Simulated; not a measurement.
# RbCaH3: a trial structure relaxed, part 2 of 2

Aim: relax a trial structure of RbCaH3 and see where it ends.

DFT PBE, scalar-relativistic, plane waves, PAW. Earlier steps stand in the parts before.

## 4. Final relaxation

The end of the coarse run is made exact in the group found at a tolerance of 0.06 Å and reduced to its primitive cell.

input.yaml reads:

```yaml
crystal:
  lattice:
    - [4.5381786204, 0.0, 0.0]
    - [0.0, 4.5381786204, 0.0]
    - [0.0, 0.0, 4.5381786204]
  atoms:
    - { symbol: Rb, position: [0.0, 0.0, 0.0] }
    - { symbol: Ca, position: [0.5, 0.5, 0.5] }
    - { symbol: H, position: [0.5, 0.5, 0.0] }
    - { symbol: H, position: [0.0, 0.5, 0.5] }
    - { symbol: H, position: [0.5, 0.0, 0.5] }
basis:
  ecutwfc: 420
kpoints:
  mp_grid: { grid: [6, 6, 6] }
hamiltonian:
  xc: pbe
scf:
  occupations: { method: gaussian, width: 0.02 }
output:
  forces: true
  stress: true
  eigenvalues: true
  write_density: true
  write_potential: true
  elf: true
  volumetric_format: npy
relax:
  adjacent_minimum: "off"
  f_tol: 0.01
  max_steps: 80
  cell: { stress_tol: 0.05 }
```

Command:

```
$ dft run input.yaml --threads 1 --pin off --max-ram 2560MiB --backend cpu --events-out ev --progress --plain --runs-dir out
```

What it wrote, cut to the lines that bear on the results:

```text
Warning: RAYON_NUM_THREADS=1 ignored (pool sized by the plan → 1); use --threads N
[...]
Pseudopotentials: kind: paw
Pseudopotential: Rb, paw, valence charge 9, recommended cutoff 420 eV (normal), Rb.paw
Pseudopotential: Ca, paw, valence charge 10, recommended cutoff 420 eV (normal), Ca.paw
Pseudopotential: H, paw, valence charge 1, recommended cutoff 420 eV (normal), H.paw
Functional definition: PBE
[...]
Crystal: 5 atoms, lattice volume = 93.464 Å³
Basis set: ecut = 420 eV, 1839 PW (Γ), exchange–correlation on 64×64×64 points (8 copies of the dense FFT grid, shifted against one another)
Bands: 16, of which v1, the nominal top of the filled ones, is band 11 counted from 1 (10 counted from 0)
Symmetry: 48 space group operations
Space group: Pm-3m (ITA 221), of the structure as read, at distance tolerance 4.5e-5 Å
k-points: 20 of 216
[...]
--- Stress (GPa, compression-positive) ---
        0.022463       0.000000       0.000000
        0.000000       0.022463      -0.000000
        0.000000      -0.000000       0.022463
  P = ⅓ Tr σ = 0.0225 GPa (0.225 kbar)
--- Band table (eV; the first three rows and the last of 20) ---
  k-point 0: bands = ["-36.4701", "-23.2376", "-17.4844", "-17.4844", "-17.4844", "-7.2924", "-7.2924", "-7.2924", "-0.6472", "1.6755", "1.6755", "8.2382", "8.2382", "8.2382", "9.5835", "9.5835"]
[...]
--- Relaxed structure (1 steps of the walk, 1 accepted, 1 SCFs on fresh bases) ---
  F+E_penalty+E_count = -5133.74969861 eV   max|allowed force component| = 2.521e-29 eV/Å   (the final SCF, on the basis selected at the relaxed cell)
  cell:  # Å, volume = 93.4641 Å³
    - [4.5381786204, 0.0, 0.0]
    - [0.0, 4.5381786204, 0.0]
    - [0.0, 0.0, 4.5381786204]
  atoms:
    - { symbol: Rb, position: [0.0, 0.0, 0.0] }
    - { symbol: Ca, position: [0.5, 0.5, 0.5] }
    - { symbol: H, position: [0.5, 0.5, 0.0] }
    - { symbol: H, position: [0.0, 0.5, 0.5] }
    - { symbol: H, position: [0.5, 0.0, 0.5] }
```

It took 4.5 s on 1 thread of Arm Neoverse V1, shared host; peak memory 0.4 GiB.

Relaxation path:

| step | energy from step 1 (eV/cell) | largest force component (eV/Å) | pressure (GPa) | volume (Å³) |
| --- | --- | --- | --- | --- |
| 1 | 0.0000 | 0.0000 | 0.02 | 93.46 |
| 2 | 0.0000 | 0.0000 | 0.02 | 93.46 |

Step 1 is the start. Step 2 repeats the geometry before it on a plane-wave basis chosen anew for that cell, so its energy need not be comparable with the rows above.

|  | before | after | change |
| --- | --- | --- | --- |
| a (Å) | 4.538 | 4.538 | 0.0 % |
| b (Å) | 4.538 | 4.538 | 0.0 % |
| c (Å) | 4.538 | 4.538 | 0.0 % |
| volume (Å³/atom) | 18.69 | 18.69 | 0.0 % |
| shortest distance (Å) | 2.269 | 2.269 | 0.0 % |
| space group (0.01 Å) | Pm-3m | Pm-3m | same |

The run keeps the 48 symmetry operations of the start, so it could not have lowered the symmetry.

Density in a lattice plane of the grid's cell (edges 4.54 and 4.54 Å, at 0.500 of the third edge), which holds Ca and H.

Ten even steps from ' ' (0.01 e/Å³) to '@' (6.61 e/Å³):
```
                      ......                    
                                                
                                                
                                                
                                                
                                                
                  ....::::::....                
                ..::==++**++==::..              
....            ..--**%%@@%%**--..            ..
::....          ::==##@@@@@@##==::          ....
....            ..--**%%@@%%**--..            ..
                ..::==++**++==::..              
                  ....::::::....                
                                                
                                                
                                                
                                                
                                                
                      ......                    
                    ....::....                  
```
Columns run along the first of these edges and rows up along the second, over one cell in 24 and 20 even steps from the bottom left corner. Atoms in the plane (fractional): Ca at (0.50, 0.50), H at (0.50, 0.00), H at (0.00, 0.50).

ELF in the same plane.

Ten even steps from ' ' (0.00) to '@' (1.00):
```
        ..--##@@@@@@@@@@@@@@@@@@@@@@##--..      
          ::++%%@@@@@@@@@@@@@@@@@@%%++::        
          ..::++##%%%%%%%%%%%%%%##++::..        
----::..      ..::--------------::..      ..::--
%%##**==..          ..........          ..==**##
@@@@@@##==..      ::--++++++--::      ..==##@@@@
@@@@@@@@**..  ..--**##%%%%%%##**--..  ..**@@@@@@
@@@@@@@@**::  ::++##%%%%%%%%%%##++::  ::**@@@@@@
@@@@@@@@##::..==##%%%%%%%%%%%%%%##==..::##@@@@@@
@@@@@@@@##::..==##%%%%######%%%%##==..::##@@@@@@
@@@@@@@@##::..==##%%%%%%%%%%%%%%##==..::##@@@@@@
@@@@@@@@**::  ::++##%%%%%%%%%%##++::  ::**@@@@@@
@@@@@@@@**..  ..--**##%%%%%%##**--..  ..**@@@@@@
@@@@@@##==..      ::--++++++--::      ..==##@@@@
%%##**==..          ..........          ..==**##
----::..      ..::--------------::..      ..::--
          ..::++##%%%%%%%%%%%%%%##++::..        
          ::++%%@@@@@@@@@@@@@@@@@@%%++::        
        ..--##@@@@@@@@@@@@@@@@@@@@@@##--..      
        ..==%%@@@@@@@@@@@@@@@@@@@@@@%%==..      
```
Columns run along the first of these edges and rows up along the second, over one cell in 24 and 20 even steps from the bottom left corner. Atoms in the plane (fractional): Ca at (0.50, 0.50), H at (0.50, 0.00), H at (0.00, 0.50).

Both are smooth fields of the valence electrons: close to the nuclei they are not physical.

Outside the cores ELF peaks at 1.00 at H.

## 5. A further run, with the input changed

Edit input.yaml of step 4 so:

```diff
@@ -17,16 +17,12 @@
   xc: pbe
+  pseudopotentials: { kind: nc }
 scf:
   occupations: { method: gaussian, width: 0.02 }
+  max_iter: 75
 output:
   forces: true
+  eigenvalues: true
   stress: true
-  eigenvalues: true
-  write_density: true
-  write_potential: true
-  elf: true
-  volumetric_format: npy
-relax:
-  adjacent_minimum: "off"
-  f_tol: 0.01
-  max_steps: 80
-  cell: { stress_tol: 0.05 }
+magnetization:
+  spin_polarized: true
+  spin_orbit: true
```

Command:

```
$ dft run input.yaml --threads 1 --pin off --max-ram 2560MiB --backend cpu --events-out ev --progress --plain --runs-dir out
```

What it wrote:

```text
Error: 2 input errors — fix all and re-run
  1. inconsistent input (magnetization.spin_orbit, magnetization.noncollinear): true requires noncollinear: true — spin–orbit coupling acts on 2-spinor wavefunctions; set both flags
  2. inconsistent input (magnetization.spin_orbit, hamiltonian.pseudopotentials.kind): true requires a fully-relativistic hamiltonian.pseudopotentials.kind (nc_fr or paw_fr), or kind: all_electron without datasets and paw, which then solves Dirac's equation on LAPW. paw_fr resolves this project's PAW files (source: dft) by j as it reads them
```

Wall time 0.03 s (1 thread of Arm Neoverse V1, shared host); peak memory 0.04 GiB.

## 6. Diagnosis

Nothing was computed: the input was turned down at the start. The line that matters: «2 input errors — fix all and re-run 1. inconsistent input (magnetization.spin_orbit, magnetization.noncollinear): true requires noncollinear: true — spin–orbit coupling acts on 2-spinor wavefunctions; set both flags»

In the input, magnetization.spin_orbit is true. Spin-orbit coupling was asked of a set-up that can't carry it.

Fix: delete magnetization.spin_orbit (the default then holds).

## 7. What came out

This closing draws on all 2 parts. Changes of volume or cell count from the first structure of part 1.

```
                                                              quantity                                                                      value
                                symmetry at the end (tolerance 0.02 Å)                                                space group Pm-3m (No. 221)
                                                     conventional cell  a = 4.538 Å, b = 4.538 Å, c = 4.538 Å, α = 90.00°, β = 90.00°, γ = 90.00°
                                                                volume                                                              18.69 Å³/atom
energy over the elements (uncorrected; H, N, O, F and Cl as molecules)                                                              -0.38 eV/atom
                                                       gap on the mesh                                                                    3.28 eV
```

**Reading.** The symmetry goes from space group P2 (No. 3) to space group Pm-3m (No. 221), and the volume per atom grows by 1.3 % from the first guess. A negative formation energy is needed for stability but isn't enough; other structures and compounds were not set against it here. No finished test with a distortion of lower symmetry is shown, so the end may be a saddle point.
